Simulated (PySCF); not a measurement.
# ZnAg radical: EPR parameters

Aim: compute the EPR parameters of ZnAg radical (`[Zn][Ag]`).

Computed with PySCF 2.14.0 and routines of our own; the level stands in each step. Atoms count from 0.

**What was measured.**

From Aldegunde, Hutson, Hyperfine structure of 2Sigma molecules containing alkaline-earth atoms, arXiv:1711.09467: a(iso) of 107Ag -1324 MHz.

The results are compared with them further down.

## (1) The starting structure

2 atoms, charge 0, multiplicity 2; geometry from: GFN2-xTB.

## (2) Relaxing the molecule at PBE0-D3(BJ)/def2-SVP

What the job is given:

```
{"job": {"xc": "PBE0", "basis": "def2-SVP", "d3": "d3bj", "grid": 1, "maxiter": 30, "shake": 0.01, "kind": "geom"}, "charge": 0, "multiplicity": 2}
Zn     1.280150    -0.028770     0.001720
Ag    -1.262660    -0.000050    -0.013850
```

The run is started by

```sh
> OMP_NUM_THREADS=1 python heavy_run.py task.json out
```

The driver reads the jobs from task.json and runs them one after another.

Log:

```text
step   0  E = -1925.83544710  max force = 0.000705
step   1  E = -1925.83545468  max force = 0.000030
optimisation converged
```

It took 4.4 s on 1 thread of Intel Xeon Platinum 8488C, shared host; peak memory 0.29 GiB.

Step by step:

```tsv
step	energy from step 0 (eV)	largest force component (eV/Å)
0	0.0000	0.0363
1	-0.0002	0.0015
```

The bond:

```tsv
bond	before (Å)	after (Å)	change (Å)
Zn0–Ag1	2.543	2.553	+0.010
```

The final coordinates are the input of the step that follows.

```tsv
at the end point	value
point group (found at 0.08 Å tolerance)	Cinfv
rotational constants (GHz, main isotopes)	1.939, 1.939
dipole moment (D)	0.74
⟨S²⟩	0.760
```

## (3) EPR parameters: PBE0/pcH-1 Ag:dyall-v2z Zn:dyall-v2z, spin–orbit

What the job is given:

```
{"job": {"kind": "hepr", "xc": "PBE0", "basis": {"default": "pcH-1", "Ag": "dyall-v2z", "Zn": "dyall-v2z"}, "rel": "so"}, "charge": 0, "multiplicity": 2}
Zn     1.282136    -0.059136     0.013731
Ag    -1.268705     0.030145    -0.029717
```

With the program's defaults for keys left out, this is: PBE0/pcH-1 Ag:dyall-v2z Zn:dyall-v2z EPR parameters from three collinear SCF solutions, X2C with spin-orbit coupling, screened-nuclear two-electron part, Gaussian nuclei, gas phase.

Log:

```text
spin-free SCF
coarse grid: 15648 points
cycle   1  E = -7110.7822921841  dE = -1.648e-01  |g| = 4.271e-01  |ddm| = 9.316e-01
cycle   2  E = -7110.7430182855  dE =  3.927e-02  |g| = 7.346e-01  |ddm| = 5.037e-01
cycle   3  E = -7110.8064968636  dE = -6.348e-02  |g| = 4.725e-02  |ddm| = 2.081e-01
cycle   4  E = -7110.8066792839  dE = -1.824e-04  |g| = 4.243e-02  |ddm| = 3.748e-02
cycle   5  E = -7110.8069259122  dE = -2.466e-04  |g| = 1.068e-02  |ddm| = 2.168e-02
cycle   6  E = -7110.8069594099  dE = -3.350e-05  |g| = 2.689e-03  |ddm| = 1.245e-02
cycle   7  E = -7110.8069667457  dE = -7.336e-06  |g| = 1.044e-03  |ddm| = 5.509e-03
final grid: 27480 points
cycle   8  E = -7110.8071857084  dE = -2.878e-06  |g| = 2.246e-03  |ddm| = 3.018e-03
cycle   9  E = -7110.8071854960  dE =  2.123e-07  |g| = 2.755e-03  |ddm| = 2.017e-03
cycle  10  E = -7110.8071864446  dE = -9.486e-07  |g| = 7.062e-04  |ddm| = 1.135e-03
cycle  11  E = -7110.8071865513  dE = -1.068e-07  |g| = 2.330e-04  |ddm| = 6.030e-04
cycle  12  E = -7110.8071865728  dE = -2.146e-08  |g| = 7.789e-05  |ddm| = 2.052e-04
cycle  13  E = -7110.8071865863  dE = -1.349e-08  |g| = 5.472e-05  |ddm| = 3.109e-04
cycle  14  E = -7110.8071865895  dE = -3.200e-09  |g| = 6.464e-06  |ddm| = 2.047e-04
converged SCF energy = -7110.8071865895
two-component SCF, magnetisation along principal axis 1
cycle   1  E = -7110.3436807426  dE = -7.110e+03  |FDS-SDF| = 7.553e+01
cycle   2  E = -7111.3865998515  dE = -1.043e+00  |FDS-SDF| = 2.695e-01
cycle   3  E = -7111.3869842905  dE = -3.844e-04  |FDS-SDF| = 8.674e-03
cycle   4  E = -7111.3869866818  dE = -2.391e-06  |FDS-SDF| = 5.843e-03
cycle   5  E = -7111.3869881899  dE = -1.508e-06  |FDS-SDF| = 2.249e-03
cycle   6  E = -7111.3869886737  dE = -4.839e-07  |FDS-SDF| = 4.451e-04
cycle   7  E = -7111.3869887109  dE = -3.720e-08  |FDS-SDF| = 7.584e-05
cycle   8  E = -7111.3869887142  dE = -3.251e-09  |FDS-SDF| = 6.069e-05
converged, E = -7111.3869887142
two-component SCF, magnetisation along principal axis 2
cycle   1  E = -7110.3436807426  dE = -7.110e+03  |FDS-SDF| = 7.553e+01
cycle   2  E = -7111.3865998616  dE = -1.043e+00  |FDS-SDF| = 2.695e-01
cycle   3  E = -7111.3869842663  dE = -3.844e-04  |FDS-SDF| = 8.673e-03
cycle   4  E = -7111.3869866505  dE = -2.384e-06  |FDS-SDF| = 5.843e-03
cycle   5  E = -7111.3869881579  dE = -1.507e-06  |FDS-SDF| = 2.248e-03
cycle   6  E = -7111.3869886413  dE = -4.834e-07  |FDS-SDF| = 4.443e-04
cycle   7  E = -7111.3869886784  dE = -3.702e-08  |FDS-SDF| = 7.513e-05
cycle   8  E = -7111.3869886816  dE = -3.244e-09  |FDS-SDF| = 5.969e-05
converged, E = -7111.3869886816
two-component SCF, magnetisation along principal axis 3
cycle   1  E = -7110.3436807426  dE = -7.110e+03  |FDS-SDF| = 7.553e+01
cycle   2  E = -7111.3865998615  dE = -1.043e+00  |FDS-SDF| = 2.695e-01
cycle   3  E = -7111.3869842663  dE = -3.844e-04  |FDS-SDF| = 8.673e-03
cycle   4  E = -7111.3869866504  dE = -2.384e-06  |FDS-SDF| = 5.843e-03
cycle   5  E = -7111.3869881579  dE = -1.507e-06  |FDS-SDF| = 2.248e-03
cycle   6  E = -7111.3869886413  dE = -4.834e-07  |FDS-SDF| = 4.443e-04
cycle   7  E = -7111.3869886784  dE = -3.703e-08  |FDS-SDF| = 7.513e-05
cycle   8  E = -7111.3869886816  dE = -3.219e-09  |FDS-SDF| = 5.969e-05
converged, E = -7111.3869886816

g tensor 1.98521 1.98521 2.00248   isotropic 1.99097

Hyperfine (MHz)
atom isotope      a_iso        A1        A2        A3
  0   67Zn      328.13     320.45     320.45     343.49
  1  107Ag    -1252.29   -1253.84   -1253.84   -1249.19

Field gradients (au) and densities at the nuclei (bohr^-3)
atom        Vxx        Vyy        Vzz        centre      nuclear mean
  0 Zn     0.2843     0.2846    -0.5689      23168.488      23151.590
  1 Ag     0.1105     0.1107    -0.2211     143623.204     140440.074
without picture change
  1 Ag                          -0.3018                    295804.556
```

Run time: 68 s. Hardware: 1 thread of Intel Xeon Platinum 8488C, shared host; peak memory 0.84 GiB.

In short:

```tsv
quantity	value
g(iso)	1.9910
```

Mulliken spin populations:

```tsv
atom	value (e)
Zn0	0.32
Ag1	0.68
```

The fields below are evaluated on a grid from the run's orbitals.

ELF in a plane through or near 2 of the atoms.

Ten even steps from '0' (0.00) to '9' (0.87):
```
0000000000000000000000000000
0000011111110000011232210000
0000122222211111123345542000
0011222222222222223345776300
0012222222222222233345688510
0123222222222233333345579840
0233222233322233222224568972
1233222467642232223322568983
1232224764763222367732468995
1332225764673221485752368995
1332225774673221485752368995
1232224764763222367732468995
1233222467642232223322568983
1233222234322233222224568972
0123222222222233333345579841
0012222222222222233345688410
0011222222222221223345676300
0000122222211111123345642000
0000011111110000011232210000
0000000000000000000000000000
```
The map spans 7.8 Å across and 5.2 Å up, centred on the molecule. Atoms in the plane (x, y in Å): Zn0 (1.3, 0.0), Ag1 (-1.3, 0.0).

log10 of the density (e/Å³) in the same plane.

Ten even steps from ' ' (-3.8) to '@' (2.9):
```
        ........................................        
      ......::::::::::::::::::..::::::::..........      
  ......::::::::::::::::::::::::::::::::::::::........  
  ....::::::------------------------------::::::::......
......::::----------------------------------::::::......
....::::------==========----------======--------::::....
..::::::----====++++++==============++======----::::::..
..::::----==++++******++++======++++**++++====----::::..
..::::----==++**######**++====++++######**++==----::::..
..::::--====++##%%@@%%**++====++**##@@%%**++==----::::..
..::::--====++##%%@@%%**++====++**##@@%%**++==----::::..
..::::----==++**######**++====++++######**++==----::::..
..::::----==++++******++++======++++**++++====----::::..
..::::::----====++++++======================----::::::..
....::::------==========----------======--------::::....
......::::----------------------------------::::::......
......::::::------------------------------::::::::......
    ....::::::::::::::::::::::::::::::::::::::........  
      ......::::::::::::::::::....::::::..........      
        ........................................        
```
The map spans 7.8 Å across and 5.2 Å up, centred on the molecule. Atoms in the plane (x, y in Å): Zn0 (1.3, 0.0), Ag1 (-1.3, 0.0).

On the surface of density 0.002 e/bohr³ the electrostatic potential runs, from the 1st to the 99th percentile, from 0.16 V near Ag1 to 0.79 V near Zn0.

The spin density lies nearest to Ag1 61 %; Zn0 39 %.

## (4) EPR parameters: PBE0/pcH-1 Ag:dyall-v2z Zn:dyall-v2z, spin-free

What the job is given:

```
{"job": {"kind": "hepr", "xc": "PBE0", "basis": {"default": "pcH-1", "Ag": "dyall-v2z", "Zn": "dyall-v2z"}, "rel": "sf"}, "charge": 0, "multiplicity": 2}
Zn     1.282136    -0.059136     0.013731
Ag    -1.268705     0.030145    -0.029717
```

Method: PBE0/pcH-1 Ag:dyall-v2z Zn:dyall-v2z EPR parameters from three collinear SCF solutions, X2C without spin-orbit coupling, Gaussian nuclei, gas phase.

Log:

```text
spin-free SCF
coarse grid: 15648 points
cycle   1  E = -7110.7822921841  dE = -1.648e-01  |g| = 4.271e-01  |ddm| = 9.316e-01
cycle   2  E = -7110.7430182855  dE =  3.927e-02  |g| = 7.346e-01  |ddm| = 5.037e-01
cycle   3  E = -7110.8064968636  dE = -6.348e-02  |g| = 4.725e-02  |ddm| = 2.081e-01
cycle   4  E = -7110.8066792839  dE = -1.824e-04  |g| = 4.243e-02  |ddm| = 3.748e-02
cycle   5  E = -7110.8069259122  dE = -2.466e-04  |g| = 1.068e-02  |ddm| = 2.168e-02
cycle   6  E = -7110.8069594099  dE = -3.350e-05  |g| = 2.689e-03  |ddm| = 1.245e-02
cycle   7  E = -7110.8069667457  dE = -7.336e-06  |g| = 1.044e-03  |ddm| = 5.509e-03
final grid: 27480 points
cycle   8  E = -7110.8071857084  dE = -2.878e-06  |g| = 2.246e-03  |ddm| = 3.018e-03
cycle   9  E = -7110.8071854960  dE =  2.123e-07  |g| = 2.755e-03  |ddm| = 2.017e-03
cycle  10  E = -7110.8071864446  dE = -9.486e-07  |g| = 7.062e-04  |ddm| = 1.135e-03
cycle  11  E = -7110.8071865513  dE = -1.068e-07  |g| = 2.330e-04  |ddm| = 6.030e-04
cycle  12  E = -7110.8071865728  dE = -2.146e-08  |g| = 7.789e-05  |ddm| = 2.052e-04
cycle  13  E = -7110.8071865863  dE = -1.349e-08  |g| = 5.472e-05  |ddm| = 3.109e-04
cycle  14  E = -7110.8071865895  dE = -3.200e-09  |g| = 6.464e-06  |ddm| = 2.047e-04
converged SCF energy = -7110.8071865895
two-component SCF, magnetisation along principal axis 1
cycle   1  E = -7110.8071865896  dE = -7.111e+03  |FDS-SDF| = 9.141e-06
cycle   2  E = -7110.8071865896  dE =  3.638e-12  |FDS-SDF| = 1.361e-05
converged, E = -7110.8071865896
two-component SCF, magnetisation along principal axis 2
cycle   1  E = -7110.8071865896  dE = -7.111e+03  |FDS-SDF| = 9.141e-06
cycle   2  E = -7110.8071865896  dE = -1.819e-12  |FDS-SDF| = 1.361e-05
converged, E = -7110.8071865896
two-component SCF, magnetisation along principal axis 3
cycle   1  E = -7110.8071865896  dE = -7.111e+03  |FDS-SDF| = 9.141e-06
cycle   2  E = -7110.8071865896  dE = -8.185e-12  |FDS-SDF| = 1.361e-05
converged, E = -7110.8071865896

g tensor 2.00253 2.00278 2.00278   isotropic 2.00270

Hyperfine (MHz)
atom isotope      a_iso        A1        A2        A3
  0   67Zn      328.82     322.15     322.15     342.16
  1  107Ag    -1253.04   -1254.41   -1254.41   -1250.29

Field gradients (au) and densities at the nuclei (bohr^-3)
atom        Vxx        Vyy        Vzz        centre      nuclear mean
  0 Zn     0.2843     0.2845    -0.5688      23167.581      23150.682
  1 Ag     0.1094     0.1096    -0.2190     143570.910     140387.712
without picture change
  1 Ag                          -0.3008                    295811.833
```

Run time: 30 s. Hardware: 1 thread of Intel Xeon Platinum 8488C, shared host; peak memory 0.74 GiB.

From this job:

```tsv
quantity	value
g(iso)	2.0027
```

## (5) EPR parameters: PBE0/pcH-1 Ag:dyall-v2z Zn:dyall-v2z, non-relativistic

What the job is given:

```
{"job": {"kind": "hepr", "xc": "PBE0", "basis": {"default": "pcH-1", "Ag": "dyall-v2z", "Zn": "dyall-v2z"}, "rel": "nr"}, "charge": 0, "multiplicity": 2}
Zn     1.282136    -0.059136     0.013731
Ag    -1.268705     0.030145    -0.029717
```

Method: PBE0/pcH-1 Ag:dyall-v2z Zn:dyall-v2z EPR parameters from three collinear SCF solutions, non-relativistic, Gaussian nuclei, gas phase.

Log:

```text
non-relativistic SCF
coarse grid: 15648 points
cycle   1  E = -6978.5948134517  dE = -1.281e+02  |g| = 4.296e+00  |ddm| = 1.307e+00
cycle   2  E = -6978.4403777278  dE =  1.544e-01  |g| = 2.093e+00  |ddm| = 9.099e-01
cycle   3  E = -6978.4877154102  dE = -4.734e-02  |g| = 1.601e+00  |ddm| = 1.045e+00
cycle   4  E = -6978.8141992592  dE = -3.265e-01  |g| = 2.686e-01  |ddm| = 6.269e-01
cycle   5  E = -6978.8221132254  dE = -7.914e-03  |g| = 7.664e-02  |ddm| = 8.868e-02
cycle   6  E = -6978.8230355732  dE = -9.223e-04  |g| = 1.732e-02  |ddm| = 4.766e-02
cycle   7  E = -6978.8231134220  dE = -7.785e-05  |g| = 3.796e-03  |ddm| = 1.571e-02
cycle   8  E = -6978.8231188044  dE = -5.382e-06  |g| = 6.331e-04  |ddm| = 5.376e-03
final grid: 27480 points
cycle   9  E = -6978.8230850976  dE = -7.595e-07  |g| = 7.285e-04  |ddm| = 1.879e-03
cycle  10  E = -6978.8230851834  dE = -8.578e-08  |g| = 1.120e-03  |ddm| = 1.606e-03
cycle  11  E = -6978.8230854076  dE = -2.241e-07  |g| = 1.355e-04  |ddm| = 5.197e-04
cycle  12  E = -6978.8230854399  dE = -3.232e-08  |g| = 7.429e-05  |ddm| = 3.548e-04
cycle  13  E = -6978.8230854534  dE = -1.354e-08  |g| = 7.404e-05  |ddm| = 3.254e-04
cycle  14  E = -6978.8230854569  dE = -3.482e-09  |g| = 2.002e-05  |ddm| = 1.255e-04
converged SCF energy = -6978.8230854569
two-component SCF, magnetisation along principal axis 1
cycle   1  E = -6978.8230854569  dE = -6.979e+03  |FDS-SDF| = 2.831e-05
cycle   2  E = -6978.8230854575  dE = -5.948e-10  |FDS-SDF| = 2.449e-05
converged, E = -6978.8230854575
two-component SCF, magnetisation along principal axis 2
cycle   1  E = -6978.8230854569  dE = -6.979e+03  |FDS-SDF| = 2.831e-05
cycle   2  E = -6978.8230854575  dE = -5.994e-10  |FDS-SDF| = 2.448e-05
converged, E = -6978.8230854575
two-component SCF, magnetisation along principal axis 3
cycle   1  E = -6978.8230854569  dE = -6.979e+03  |FDS-SDF| = 2.831e-05
cycle   2  E = -6978.8230854575  dE = -6.139e-10  |FDS-SDF| = 2.448e-05
converged, E = -6978.8230854575

Hyperfine (MHz)
atom isotope      a_iso        A1        A2        A3
  0   67Zn      248.84     241.87     241.87     262.77
  1  107Ag     -905.28    -906.44    -906.44    -902.97

Field gradients (au) and densities at the nuclei (bohr^-3)
atom        Vxx        Vyy        Vzz        centre      nuclear mean
  0 Zn     0.2886     0.2888    -0.5774      18249.928      18241.093
  1 Ag     0.1304     0.1306    -0.2609      72275.614      72060.193
```

Run time: 23 s. Hardware: 1 thread of Intel Xeon Platinum 8488C, shared host; peak memory 0.7 GiB.

## (6) Results

```
                                                               quantity                                  value
                                                            point group                                  Cinfv
                                   rotational constants (main isotopes)                         1.94, 1.94 GHz
      g(iso) (step 3, PBE0/pcH-1 Ag:dyall-v2z Zn:dyall-v2z, spin–orbit)                                 1.9910
      a(iso) (step 3, PBE0/pcH-1 Ag:dyall-v2z Zn:dyall-v2z, spin–orbit)  107Ag Ag1 -1252.3, 67Zn Zn0 328.1 MHz
                                  surface potential, 1st and 99th percentile                      0.16 V and 0.79 V
       g(iso) (step 4, PBE0/pcH-1 Ag:dyall-v2z Zn:dyall-v2z, spin-free)                                 2.0027
       a(iso) (step 4, PBE0/pcH-1 Ag:dyall-v2z Zn:dyall-v2z, spin-free)  107Ag Ag1 -1253.0, 67Zn Zn0 328.8 MHz
a(iso) (step 5, PBE0/pcH-1 Ag:dyall-v2z Zn:dyall-v2z, non-relativistic)   107Ag Ag1 -905.3, 67Zn Zn0 248.8 MHz
```

What this shows: With PBE0/def2-SVP, its start was all but relaxed already: 1 step gained 0.2 meV. Without spin-orbit coupling g stays near the free electron's, so those rows hold no g shift.

Measured a(iso) of 107Ag: -1324 MHz (Ar matrix; Aldegunde, Hutson, Hyperfine structure of 2Sigma molecules containing alkaline-earth atoms, arXiv:1711.09467); step 3, PBE0/pcH-1 Ag:dyall-v2z Zn:dyall-v2z, spin–orbit gives -1252 MHz.

Measured a(iso) of 107Ag: -1324 MHz (Ar matrix; Aldegunde, Hutson, Hyperfine structure of 2Sigma molecules containing alkaline-earth atoms, arXiv:1711.09467); step 4, PBE0/pcH-1 Ag:dyall-v2z Zn:dyall-v2z, spin-free gives -1253 MHz.

Measured a(iso) of 107Ag: -1324 MHz (Ar matrix; Aldegunde, Hutson, Hyperfine structure of 2Sigma molecules containing alkaline-earth atoms, arXiv:1711.09467); step 5, PBE0/pcH-1 Ag:dyall-v2z Zn:dyall-v2z, non-relativistic gives -905 MHz.
